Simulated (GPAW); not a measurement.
The system is AlInSb2.

```
CELL_PARAMETERS angstrom
4.50617 0.00000 0.00000
0.00000 4.50617 0.00000
0.00000 0.00000 6.34882
ATOMIC_POSITIONS crystal
Sb 0.50000 0.00000 0.76663
Sb 0.00000 0.50000 0.23337
In 0.50000 0.50000 0.50000
Al 0.00000 0.00000 0.00000
```

The cell comes from a database or a generator and needn't be the stable form of this composition.

```yaml
Program: GPAW 26.7.0
Task: single point
Functional: PBEsol
Potentials_or_basis: PAW data sets generated in the run's folder for this functional
Cutoff: 600 eV
Basis: pw
k_mesh: 6 × 6 × 4
Occupations: fermi-dirac, width 0.05 eV
Spin: no spin polarisation
```

On this cell: pressure -1.0 GPa; largest force 0.042 eV/Å; band gap on the k mesh 0.40 eV, direct.

The same run follows on a disturbed copy (atoms moved at random, drawn with an rms of 0.05 Å):

```
Sb In Al
1.0
     4.50617    0.00000    0.00000
     0.00000    4.50617    0.00000
     0.00000    0.00000    6.34882
Sb In Al
2 1 1
Direct
  0.48226 0.00382 0.77032
  0.99847 0.50191 0.23346
  0.50073 0.49354 0.50530
  0.99668 0.00746 0.99925
```

**Question.** What does the disturbed cell give?

**Answer.** The energy moves by +7.7 meV/atom; pressure -0.9 GPa; largest force 0.598 eV/Å; band gap on the k mesh 0.38 eV, direct.

Forces in eV/Å, atoms in the order of the input:
```
Sb   0.507 -0.279 -0.150
Sb   0.034  0.143  0.162
In  -0.084  0.273 -0.210
Al  -0.457 -0.137  0.198
```

Stress tensor (GPa, compression positive):
```
-0.93  0.01 -0.63
 0.01 -0.89 -0.21
-0.63 -0.21 -0.91
```

Caveats: spin-orbit coupling is left out, which moves the levels of the heavy elements.

A k mesh can miss the band edges.

Of two timed runs behind this (PBEsol single point; inputs of 4 atoms), the shorter took 78 s of wall time and the longer 3.1 min, on one thread of Arm Neoverse V2. The hosts were shared, so the times are rough.
